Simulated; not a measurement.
**CH₅GeNSe: a spread of methods and bases**

Aim: run CH₅GeNSe under a spread of inputs, and see what each costs and gives.

Method: the settings change from run to run; program: unnamed code, Gaussian basis.

**1. The relaxed structure**

An earlier PBE0-D4 in a triple-zeta def2 set relaxation fixed the geometry.

SMILES `[NH2][GeH2][CH]=[Se]`, 9 atoms, charge 0, spin multiplicity 1.

Atoms are counted from 1 here; the program's logs count them from 0.

Bond lengths: N1–Ge2 1.829 Å, N1–H5 1.012 Å, N1–H6 1.012 Å, Ge2–C3 1.967 Å, Ge2–H7 1.538 Å, Ge2–H8 1.538 Å, C3–Se4 1.752 Å, C3–H9 1.092 Å. Angles: Ge2–N1–H5 112.8°, Ge2–N1–H6 112.8°, H5–N1–H6 107.2°, N1–Ge2–C3 113.3°, N1–Ge2–H7 108.4°, N1–Ge2–H8 108.4°, C3–Ge2–H7 107.9°, C3–Ge2–H8 107.9°, H7–Ge2–H8 111.0°, Ge2–C3–Se4 123.6°, Ge2–C3–H9 118.5°, Se4–C3–H9 117.9°.

Geometry (Å):

```mol
CH5GeNSe
  3D, bonds by distance, orders not assigned

  9  8  0  0  0  0  0  0  0  0999 V2000
   -0.3028    0.9128   -1.3674 N   0  0
    0.7681   -0.0005   -0.1987 Ge  0  0
   -0.2229   -0.7978    1.3022 C   0  0
   -1.9570   -0.6545    1.5045 Se  0  0
   -1.0064    0.3247   -1.7958 H   0  0
   -0.7848    1.6892   -0.9327 H   0  0
    1.7991    0.9816    0.3831 H   0  0
    1.4618   -1.1398   -0.9649 H   0  0
    0.3336   -1.3621    2.0528 H   0  0
  1  2  8  0
  2  3  8  0
  3  4  8  0
  1  5  8  0
  1  6  8  0
  2  7  8  0
  2  8  8  0
  3  9  8  0
M  END
```

**2. wPBEh/6-31G***

Set apart from the defaults: charge +1, multiplicity 2, atoms shaken by 0.03 Å.

Contents of in.yaml:

```yaml
crystal:
  periodic: [false, false, false]
  atoms:
    - {symbol: N, position_ang: [-0.305069, 0.924858, -1.344620]}
    - {symbol: Ge, position_ang: [0.705376, -0.053845, -0.185982]}
    - {symbol: C, position_ang: [-0.297782, -0.757682, 1.271108]}
    - {symbol: Se, position_ang: [-1.939947, -0.652066, 1.548550]}
    - {symbol: H, position_ang: [-1.019687, 0.346230, -1.760715]}
    - {symbol: H, position_ang: [-0.775427, 1.681224, -0.928121]}
    - {symbol: H, position_ang: [1.796800, 0.986532, 0.363022]}
    - {symbol: H, position_ang: [1.460092, -1.123838, -0.999264]}
    - {symbol: H, position_ang: [0.357954, -1.341091, 2.067983]}
basis:
  gaussian: {orbitals: "6-31G*"}
total_charge: 1
magnetization: {spin_polarized: true, initial_magnetization: 1}
hamiltonian: {xc: {name: wPBEh}}
output: {forces: true}
```

On the command line:

```
$ dft run in.yaml --threads 4 --pin off --events-out ev --progress --plain --max-ram 10444MiB
```

The program printed (excerpt; [...] marks lines left out):

```text
Functional definition: wPBEh
  name "wPBEh"
  cite "Heyd, Scuseria & Ernzerhof, J. Chem. Phys. 118, 8207 (2003) doi:10.1063/1.1564060"
  cite "Krukau, Vydrov, Izmaylov & Scuseria, J. Chem. Phys. 125, 224106 (2006) doi:10.1063/1.2404663"
  cite "Heyd & Scuseria, J. Chem. Phys. 120, 7274 (2004) doi:10.1063/1.1668634"
  cite "Ernzerhof & Perdew, J. Chem. Phys. 109, 3313 (1998) doi:10.1063/1.476928"
  cite "Perdew, Burke & Ernzerhof, Phys. Rev. Lett. 77, 3865 (1996) doi:10.1103/PhysRevLett.77.3865"
  parent pbe
[...]
1078 factors; integrals over basis functions are off by at most 7.3e-4 eV
109 factors; integrals over basis functions are off by at most 3.1e-7 eV
[...]
mean field -124432.71535513 eV, -4572.8179457771 hartree, gradient 1.6e-5 eV, S^2 0.759475; 3 other end points of the search recorded, 0 dependent functions left out
[...]
reference -124432.71539361 eV, -4572.8179471912 hartree; 42, 41 occupied and 68, 69 virtual orbitals, 1078 factors
Total energy: -124432.71539361 eV, -4572.8179471912 hartree
Atom 0 at    -0.305069     0.924858    -1.344620 Å, force     0.296767    -1.587296    -0.112376 eV/Å
Atom 1 at     0.705376    -0.053845    -0.185982 Å, force     2.488567     2.116075    -2.013697 eV/Å
Atom 2 at    -0.297782    -0.757682     1.271108 Å, force     2.453866    -2.080209     2.590706 eV/Å
Atom 3 at    -1.939947    -0.652066     1.548550 Å, force    -2.334426     0.057068     0.591726 eV/Å
Atom 4 at    -1.019687     0.346230    -1.760715 Å, force    -0.142548    -0.113888    -0.648091 eV/Å
Atom 5 at    -0.775427     1.681224    -0.928121 Å, force    -0.515350     1.567989     0.599136 eV/Å
Atom 6 at     1.796800     0.986532     0.363022 Å, force    -0.789636    -0.773850     0.125606 eV/Å
Atom 7 at     1.460092    -1.123838    -0.999264 Å, force    -0.333134    -0.268812     0.346876 eV/Å
Atom 8 at     0.357954    -1.341091     2.067983 Å, force    -1.124106     1.082923    -1.479886 eV/Å
Dipole moment:    -0.334039    -0.283810     0.490986 e Å
```

Wall time 2.4 s (4 threads of AMD EPYC 9R45, shared host).

Largest force 4.130 eV/Å, ⟨S²⟩ 0.759.

**3. B3LYP/6-31G***

Options: charge -1, multiplicity 2, D3(BJ) with three-body dispersion.

Contents of in.yaml:

```yaml
crystal:
  periodic: [false, false, false]
  atoms:
    - {symbol: N, position_ang: [-0.302819, 0.912762, -1.367414]}
    - {symbol: Ge, position_ang: [0.768050, -0.000501, -0.198729]}
    - {symbol: C, position_ang: [-0.222873, -0.797814, 1.302187]}
    - {symbol: Se, position_ang: [-1.957033, -0.654505, 1.504507]}
    - {symbol: H, position_ang: [-1.006380, 0.324747, -1.795815]}
    - {symbol: H, position_ang: [-0.784787, 1.689154, -0.932721]}
    - {symbol: H, position_ang: [1.799092, 0.981590, 0.383115]}
    - {symbol: H, position_ang: [1.461755, -1.139763, -0.964919]}
    - {symbol: H, position_ang: [0.333592, -1.362068, 2.052790]}
basis:
  gaussian: {orbitals: "6-31G*"}
total_charge: -1
magnetization: {spin_polarized: true, initial_magnetization: 1}
hamiltonian: {xc: {name: B3LYP}, dispersion: d3bjatm}
output: {forces: true}
```

Launched as before.

The program printed (excerpt; [...] marks lines left out):

```text
Functional definition: B3LYP
  name "B3LYP"
  cite "Stephens, Devlin, Chabalowski & Frisch, J. Phys. Chem. 98, 11623 (1994) doi:10.1021/j100096a001"
  cite "Becke, Phys. Rev. A 38, 3098 (1988) doi:10.1103/PhysRevA.38.3098"
  cite "Lee, Yang & Parr, Phys. Rev. B 37, 785 (1988) doi:10.1103/PhysRevB.37.785"
  cite "Vosko, Wilk & Nusair, Can. J. Phys. 58, 1200 (1980) doi:10.1139/p80-159"
[...]
1078 factors; integrals over basis functions are off by at most 8.1e-4 eV
[...]
mean field -124462.55892940 eV, -4573.9146769028 hartree, gradient 2.5e-5 eV, S^2 0.754441; 0 other end points of the search recorded, 0 dependent functions left out
[...]
reference -124462.55917897 eV, -4573.9146860745 hartree; 43, 42 occupied and 67, 68 virtual orbitals, 1078 factors
Total energy: -124462.95776335 eV, -4573.9293337805 hartree
Atom 0 at    -0.302819     0.912762    -1.367414 Å, force     0.215636     0.671691    -1.121532 eV/Å
Atom 1 at     0.768050    -0.000501    -0.198729 Å, force    -0.958606    -1.183316     2.097971 eV/Å
Atom 2 at    -0.222873    -0.797814     1.302187 Å, force     3.447844     0.032930    -0.899627 eV/Å
Atom 3 at    -1.957033    -0.654505     1.504507 Å, force    -3.622971     0.355891     0.332880 eV/Å
Atom 4 at    -1.006380     0.324747    -1.795815 Å, force    -0.191417    -0.198760     0.196425 eV/Å
Atom 5 at    -0.784787     1.689154    -0.932721 Å, force    -0.169572    -0.046338     0.290677 eV/Å
Atom 6 at     1.799092     0.981590     0.383115 Å, force     0.542108     0.420638    -0.265420 eV/Å
Atom 7 at     1.461755    -1.139763    -0.964919 Å, force     0.467457    -0.051444    -0.567006 eV/Å
Atom 8 at     0.333592    -1.362068     2.052790 Å, force     0.269522    -0.001292    -0.064367 eV/Å
Dipole moment:     0.489772     0.223805    -0.470309 e Å
```

Wall time 1.4 s (4 threads of AMD EPYC 9R45, shared host).

Largest force 3.656 eV/Å, ⟨S²⟩ 0.754.

**4. CAM-B3LYP/def2-TZVPD**

This run has D3(BJ) dispersion, high accuracy.

Edit in.yaml of step 3 so:

```diff
@@ -13,6 +13,5 @@
 basis:
-  gaussian: {orbitals: "6-31G*"}
-total_charge: -1
-magnetization: {spin_polarized: true, initial_magnetization: 1}
-hamiltonian: {xc: {name: B3LYP}, dispersion: d3bjatm}
+  gaussian: {orbitals: def2-TZVPD}
+hamiltonian: {xc: {name: CAM-B3LYP}, dispersion: d3bj}
+accuracy: high
 output: {forces: true}
```

Same command.

The program printed (excerpt; [...] marks lines left out):

```text
Functional definition: CAM-B3LYP
  name "CAM-B3LYP"
  cite "Yanai, Tew & Handy, Chem. Phys. Lett. 393, 51 (2004) doi:10.1016/j.cplett.2004.06.011"
  cite "Iikura, Tsuneda, Yanai & Hirao, J. Chem. Phys. 115, 3540 (2001) doi:10.1063/1.1383587"
  cite "Becke, Phys. Rev. A 38, 3098 (1988) doi:10.1103/PhysRevA.38.3098"
  cite "Lee, Yang & Parr, Phys. Rev. B 37, 785 (1988) doi:10.1103/PhysRevB.37.785"
  cite "Vosko, Wilk & Nusair, Can. J. Phys. 58, 1200 (1980) doi:10.1139/p80-159"
[...]
  # Exact exchange under (alpha + beta erf(omega r))/r, Becke's under what is left of 1/r.
[...]
3712 factors; integrals over basis functions are off by at most 4.4e-9 eV
716 factors; integrals over basis functions are off by at most 2.0e-9 eV
[...]
Total energy: -124482.14541344 eV, -4574.6344669154 hartree
Atom 0 at    -0.302819     0.912762    -1.367414 Å, force    -0.057253    -0.056514     0.096021 eV/Å
Atom 1 at     0.768050    -0.000501    -0.198729 Å, force     0.182330    -0.027311    -0.003567 eV/Å
Atom 2 at    -0.222873    -0.797814     1.302187 Å, force    -0.123593    -0.007020     0.041233 eV/Å
Atom 3 at    -1.957033    -0.654505     1.504507 Å, force     0.151246    -0.034654     0.017512 eV/Å
Atom 4 at    -1.006380     0.324747    -1.795815 Å, force     0.015245     0.032278    -0.038808 eV/Å
Atom 5 at    -0.784787     1.689154    -0.932721 Å, force     0.010670     0.021583    -0.045245 eV/Å
Atom 6 at     1.799092     0.981590     0.383115 Å, force    -0.073149    -0.061205    -0.033668 eV/Å
Atom 7 at     1.461755    -1.139763    -0.964919 Å, force    -0.052102     0.071131     0.050019 eV/Å
Atom 8 at     0.333592    -1.362068     2.052790 Å, force    -0.053395     0.061712    -0.083498 eV/Å
Dipole moment:     0.132269    -0.052962     0.053166 e Å
```

Wall time 8 s (4 threads of AMD EPYC 9R45, shared host); peak memory 1.9 GiB.

Largest force 0.184 eV/Å, dipole 0.73 D.

**5. PBE/pcseg-2**

Options: D3(BJ) with three-body dispersion, high accuracy, the search for lower states set to light.

Edit in.yaml of step 4 so:

```diff
@@ -13,5 +13,6 @@
 basis:
-  gaussian: {orbitals: def2-TZVPD}
-hamiltonian: {xc: {name: CAM-B3LYP}, dispersion: d3bj}
+  gaussian: {orbitals: pcseg-2}
+hamiltonian: {xc: {name: PBE}, dispersion: d3bjatm}
 accuracy: high
+scf: {lower_state_search: light}
 output: {forces: true}
```

The command is unchanged.

The program printed (excerpt; [...] marks lines left out):

```text
Functional definition: PBE
  name "PBE"
  cite "Perdew, Burke & Ernzerhof, Phys. Rev. Lett. 77, 3865 (1996) doi:10.1103/PhysRevLett.77.3865"
  parent pbe
[...]
3726 factors; integrals over basis functions are off by at most 2.5e-8 eV
[...]
mean field -124457.63155628 eV, -4573.7335992807 hartree, gradient 5.7e-8 eV, S^2 0.000000; 1 other end points of the search recorded, 0 dependent functions left out
[...]
reference -124457.63156051 eV, -4573.7335994361 hartree; 42, 42 occupied and 174, 174 virtual orbitals, 3726 factors
Total energy: -124457.84464031 eV, -4573.7414299744 hartree
Atom 0 at    -0.302819     0.912762    -1.367414 Å, force     0.179715     0.148420    -0.288345 eV/Å
Atom 1 at     0.768050    -0.000501    -0.198729 Å, force     0.153505    -0.118419     0.148117 eV/Å
Atom 2 at    -0.222873    -0.797814     1.302187 Å, force     0.402197    -0.031777    -0.049576 eV/Å
Atom 3 at    -1.957033    -0.654505     1.504507 Å, force    -0.672824     0.056592     0.077132 eV/Å
Atom 4 at    -1.006380     0.324747    -1.795815 Å, force    -0.230396    -0.191426    -0.136245 eV/Å
Atom 5 at    -0.784787     1.689154    -0.932721 Å, force    -0.160800     0.253868     0.145459 eV/Å
Atom 6 at     1.799092     0.981590     0.383115 Å, force     0.104598     0.099406     0.038632 eV/Å
Atom 7 at     1.461755    -1.139763    -0.964919 Å, force     0.073289    -0.097099    -0.086492 eV/Å
Atom 8 at     0.333592    -1.362068     2.052790 Å, force     0.150715    -0.119565     0.151318 eV/Å
Dipole moment:     0.099116    -0.036272     0.035064 e Å
```

Wall time 5.5 s (4 threads of AMD EPYC 9R45, shared host); peak memory 1.1 GiB.

Largest force 0.680 eV/Å, dipole 0.53 D.

**6. wPBEh/def2-TZVPP**

This run has density fitting with def2-universal-jkfit.

Edit in.yaml of step 5 so:

```diff
@@ -13,6 +13,4 @@
 basis:
-  gaussian: {orbitals: pcseg-2}
-hamiltonian: {xc: {name: PBE}, dispersion: d3bjatm}
-accuracy: high
-scf: {lower_state_search: light}
+  gaussian: {orbitals: def2-TZVPP, fitting: {mean_field: def2-universal-jkfit}}
+hamiltonian: {xc: {name: wPBEh}}
 output: {forces: true}
```

Launched as before.

The program printed (excerpt; [...] marks lines left out):

```text
Functional definition: wPBEh
  name "wPBEh"
  cite "Heyd, Scuseria & Ernzerhof, J. Chem. Phys. 118, 8207 (2003) doi:10.1063/1.1564060"
  cite "Krukau, Vydrov, Izmaylov & Scuseria, J. Chem. Phys. 125, 224106 (2006) doi:10.1063/1.2404663"
  cite "Heyd & Scuseria, J. Chem. Phys. 120, 7274 (2004) doi:10.1063/1.1668634"
  cite "Ernzerhof & Perdew, J. Chem. Phys. 109, 3313 (1998) doi:10.1063/1.476928"
  cite "Perdew, Burke & Ernzerhof, Phys. Rev. Lett. 77, 3865 (1996) doi:10.1103/PhysRevLett.77.3865"
  parent pbe
[...]
774 factors; integrals over basis functions are off by at most 1.1e0 eV
774 factors; integrals over basis functions are off by at most 1.8e-7 eV
[...]
mean field -124458.41894634 eV, -4573.7625353318 hartree, gradient 4.8e-5 eV, S^2 0.000000; 0 other end points of the search recorded, 0 dependent functions left out
[...]
reference -124458.41898534 eV, -4573.7625367650 hartree; 42, 42 occupied and 186, 186 virtual orbitals, 774 factors
Total energy: -124458.41898534 eV, -4573.7625367650 hartree
Atom 0 at    -0.302819     0.912762    -1.367414 Å, force    -0.058138     0.025393    -0.033005 eV/Å
Atom 1 at     0.768050    -0.000501    -0.198729 Å, force     0.038219    -0.016179     0.015556 eV/Å
Atom 2 at    -0.222873    -0.797814     1.302187 Å, force     0.050789    -0.027850     0.030895 eV/Å
Atom 3 at    -1.957033    -0.654505     1.504507 Å, force    -0.067704    -0.004544     0.024133 eV/Å
Atom 4 at    -1.006380     0.324747    -1.795815 Å, force     0.029788     0.037706     0.020121 eV/Å
Atom 5 at    -0.784787     1.689154    -0.932721 Å, force     0.014982    -0.036205    -0.026404 eV/Å
Atom 6 at     1.799092     0.981590     0.383115 Å, force    -0.000012    -0.003025    -0.006767 eV/Å
Atom 7 at     1.461755    -1.139763    -0.964919 Å, force     0.001634     0.007609    -0.000383 eV/Å
Atom 8 at     0.333592    -1.362068     2.052790 Å, force    -0.009557     0.017096    -0.024147 eV/Å
Dipole moment:     0.119119    -0.038849     0.034216 e Å
```

It took 1.6 s on 4 threads of AMD EPYC 9R45, shared host; peak memory 0.88 GiB.

Largest force 0.072 eV/Å, dipole 0.62 D.

[end of part 1 of 2]
